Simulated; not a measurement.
# HfOs3F: what a guessed cell relaxes into, part 2 of 2

The task: take a trial cell of HfOs3F to zero force and stress.

DFT PBE, scalar-relativistic, plane waves, PAW.

## (4) Relaxation on the finer mesh

The end of the coarse run is made exact in the group found at a tolerance of 0.06 Å and reduced to its primitive cell. The moments had died out, so spin is switched off.

input.yaml

```yaml
crystal:
  lattice:
    - [4.2375544379, 0.0, 0.0]
    - [0.0, 4.2375544379, 0.0]
    - [0.0, 0.0, 4.2375544379]
  atoms:
    - { symbol: Hf, position: [0.5, 0.5, 0.5] }
    - { symbol: Os, position: [0.5, 0.0, 0.0] }
    - { symbol: Os, position: [0.0, 0.5, 0.0] }
    - { symbol: Os, position: [0.0, 0.0, 0.5] }
    - { symbol: F, position: [0.0, 0.0, 0.0] }
basis:
  ecutwfc: 420
kpoints:
  mp_grid: { grid: [10, 10, 10] }
hamiltonian:
  xc: pbe
scf:
  occupations: { method: gaussian, width: 0.1 }
output:
  forces: true
  stress: true
  eigenvalues: true
relax:
  adjacent_minimum: "off"
  f_tol: 0.01
  max_steps: 80
  cell: { stress_tol: 0.05 }
```

On the command line:

```bash
$ dft run input.yaml --threads 1 --pin off --max-ram 2560MiB --backend cpu --events-out ev --progress --plain --runs-dir out
```

Output, shortened:

```text
Warning: RAYON_NUM_THREADS=1 ignored (pool sized by the plan → 1); use --threads N
[...]
Pseudopotentials: kind: paw
Pseudopotential: Hf, paw, valence charge 26, recommended cutoff 420 eV (normal), Hf.paw
Pseudopotential: Os, paw, valence charge 16, recommended cutoff 420 eV (normal), Os.paw
Pseudopotential: F, paw, valence charge 7, recommended cutoff 420 eV (normal), F.paw
Functional definition: PBE
[...]
Crystal: 5 atoms, lattice volume = 76.093 Å³
Basis set: ecut = 420 eV, 1503 PW (Γ), exchange–correlation on 60×60×60 points (8 copies of the dense FFT grid, shifted against one another)
Bands: 49, of which v1, the nominal top of the filled ones, is band 41 counted from 1 (40 counted from 0)
Symmetry: 48 space group operations
Space group: Pm-3m (ITA 221), of the structure as read, at distance tolerance 4.2e-5 Å
k-points: 56 of 1000
[...]
        0.000000       0.003077       0.000000
       -0.000000       0.000000       0.003077
  P = ⅓ Tr σ = 0.0031 GPa (0.031 kbar)
--- Band table (eV; the first three rows and the last of 56) ---
[...]
--- Relaxed structure (3 steps of the walk, 3 accepted, 1 SCFs on fresh bases) ---
  F+E_penalty+E_count = -50676.05300310 eV   max|allowed force component| = 6.574e-30 eV/Å   (the final SCF, on the basis selected at the relaxed cell)
  cell:  # Å, volume = 76.3333 Å³
    - [4.242006027121727, 9.62964972193618e-34, -1.2839532962581572e-34]
    - [9.62964972193618e-34, 4.242006027121727, -6.419766481290786e-35]
    - [1.2839532962581572e-34, -6.419766481290786e-35, 4.242006027121727]
  atoms:
    - { symbol: Hf, position: [0.5, 0.5, 0.5] }
    - { symbol: Os, position: [0.5, -2.802693903861709e-35, -1.211975742212065e-35] }
    - { symbol: Os, position: [-2.878442387755808e-35, 0.5, -2.726945419977664e-35] }
    - { symbol: Os, position: [-3.635927226638951e-35, 9.847302905526337e-36, 0.5] }
    - { symbol: F, position: [1.1513769550968118e-34, -3.181436323320501e-35, 3.0299393555284416e-36] }
```

Wall time 39 s (1 thread of Arm Neoverse V2, shared host); peak memory 0.46 GiB.

Relaxation path:

```
step  E - E(step 1) (eV/cell)  largest force component (eV/Å)  pressure (GPa)  volume (Å³)
   1                   0.0000                          0.0000            0.68        76.09
   2                   0.0004                          0.0000           -0.59        76.54
   3                  -0.0002                          0.0000            0.00        76.33
   4                  -0.0005                          0.0000            0.00        76.33
```

Step 1 is the start. Step 4 repeats the geometry before it on a plane-wave basis chosen anew for that cell, so its energy need not be comparable with the rows above.

|  | before | after | change |
| --- | --- | --- | --- |
| a (Å) | 4.238 | 4.242 | +0.1 % |
| b (Å) | 4.238 | 4.242 | +0.1 % |
| c (Å) | 4.238 | 4.242 | +0.1 % |
| volume (Å³/atom) | 15.22 | 15.27 | +0.3 % |
| shortest distance (Å) | 2.119 | 2.121 | +0.1 % |
| space group (0.01 Å) | Pm-3m | Pm-3m | same |

Forces and stress were held to the start's 48 operations: a distortion of lower symmetry was not tested.

## (5) A further run, with the input changed

input.yaml

```yaml
crystal:
  lattice:
    - [4.2420060271, 0.0, 0.0]
    - [0.0, 4.2420060271, 0.0]
    - [0.0, 0.0, 4.2420060271]
  atoms:
    - { symbol: Hf, position: [0.5, 0.5, 0.5] }
    - { symbol: Os, position: [0.5, 0.0, 0.0] }
    - { symbol: Os, position: [0.0, 0.5, 0.0] }
    - { symbol: Os, position: [0.0, 0.0, 0.5] }
    - { symbol: F, position: [0.0, 0.0, 0.0] }
basis:
  ecutwfc: 420
kpoints:
  mp_grid: { grid: [10, 10, 10] }
hamiltonian:
  xc: pbe
  hubbard: { sites: [{ species: Os, l: d, u_eff: -5.0 }] }
scf:
  occupations: { method: gaussian, width: 0.1 }
  max_iter: 50
output:
  forces: true
  eigenvalues: true
  stress: true
```

On the command line:

```bash
$ dft run input.yaml --threads 1 --pin off --max-ram 2560MiB --backend cpu --events-out ev --progress --plain --runs-dir out
```

Output, shortened:

```text
Warning: RAYON_NUM_THREADS=1 ignored (pool sized by the plan → 1); use --threads N
Hf: projections on atomic orbitals take those of the free atom [Kr 4d10] 4f14 5s2 5p6 5d2 6s2, of charge +0.00 (hamiltonian.pseudopotentials.projection_atoms); the dataset's partial waves leave at most 4.9e-5 of an orbital's norm unspanned inside its sphere
Os: projections on atomic orbitals take those of the free atom [Kr 4d10 4f14] 5s2 5p6 5d6 6s2, of charge +0.00 (hamiltonian.pseudopotentials.projection_atoms); the dataset's partial waves leave at most 7.8e-5 of an orbital's norm unspanned inside its sphere
F: projections on atomic orbitals take those of the free atom [He] 2s2 2p5, of charge +0.00 (hamiltonian.pseudopotentials.projection_atoms); the dataset's partial waves leave at most 1.6e-8 of an orbital's norm unspanned inside its sphere
[...]
[... 1 set-up line as earlier in the session ...]
[...]
SCF iter  13: F=-50691.729998 eV  HF=-50691.729998 eV  |F-HF|=6.40e-8  |Δ(HF+E_count)|=   2.99e-7  Δρ=1.10e-5  dr2=6.29e-8  ethr=1.23e-10  ⟨swp⟩=8.9  Hψ=12542  notcnv=0
[...]
SCF converged after 13 iterations
Free energy (F): -50691.729998 eV
[...]
E sigma→0 (E₀):  -50691.715531 eV
Entropy (-TS):   -0.028933 eV (-5.787 meV/atom)
Fermi energy:    21.045524 eV
[...]
--- Forces (eV/Å), atoms counted from 1 ---
  atom   1  Hf     0.00000000     0.00000000    -0.00000000
  atom   2  Os     0.00000000    -0.00000000     0.00000000
  atom   3  Os     0.00000000    -0.00000000     0.00000000
  atom   4  Os     0.00000000    -0.00000000    -0.00000000
  atom   5  F     -0.00000000     0.00000000     0.00000000
[...]
--- Stress (GPa, compression-positive) ---
        2.220655       0.000000       0.000000
        0.000000       2.220655       0.000000
        0.000000       0.000000       2.220655
  P = ⅓ Tr σ = 2.2207 GPa (22.207 kbar)
--- Band table (eV; the first three rows and the last of 56) ---
[...]
Occupation matrices written to <dir>
```

Wall time 20 s (1 thread of Arm Neoverse V2, shared host); peak memory 0.58 GiB.

## (6) Checking the result

The run converged and reported no error. That alone doesn't make the input a sound one.

The suspect setting: hamiltonian.hubbard.sites is [{species: Os, l: d, u_eff: -5.0}]. A U of this value distorts the shell's occupations and the levels near the Fermi energy.

To undo it: delete hamiltonian.hubbard.sites.

| run | ending | energy change | pressure (GPa) | gap (eV) | force (eV/Å) | cycles | time |
| --- | --- | --- | --- | --- | --- | --- | --- |
| step 4 | converged | 0 | 0.0 | 0.00 | 0.00 | - | 39 s |
| altered | converged | -3.14 eV/atom (U changed: no physical gain or loss) | 2.2 | 0.00 | 0.00 | 13 | 20 s |

Changing the Hubbard U moves the energy by -3.14 eV/atom, and the pressure goes from 0.0 to 2.2 GPa. The U term adds an energy of its own, so the shift says nothing about which run is better.

## (7) What came out

This closing draws on all 2 parts. Changes of volume or cell count from the first structure of part 1.

```
                                                              quantity                                                                      value
                                symmetry at the end (tolerance 0.05 Å)                                                space group Pm-3m (No. 221)
                                                     conventional cell  a = 4.242 Å, b = 4.242 Å, c = 4.242 Å, α = 90.00°, β = 90.00°, γ = 90.00°
                                                                volume                                                              15.27 Å³/atom
energy over the elements (uncorrected; H, N, O, F and Cl as molecules)                                                              +0.91 eV/atom
                                                       gap on the mesh                                                               none (metal)
```

In words: The space group Pm-3m (No. 221) is kept, and the volume per atom grows by 17.1 % from the first guess. With a positive formation energy it can't be a ground state. No finished test with a distortion of lower symmetry is shown, so the end may be a saddle point. Spin-orbit coupling is left out for Hf, Os. A spin-polarised run here lost its starting moments, which speaks against magnetism, though one start doesn't rule it out. Other magnetic orders were not searched.
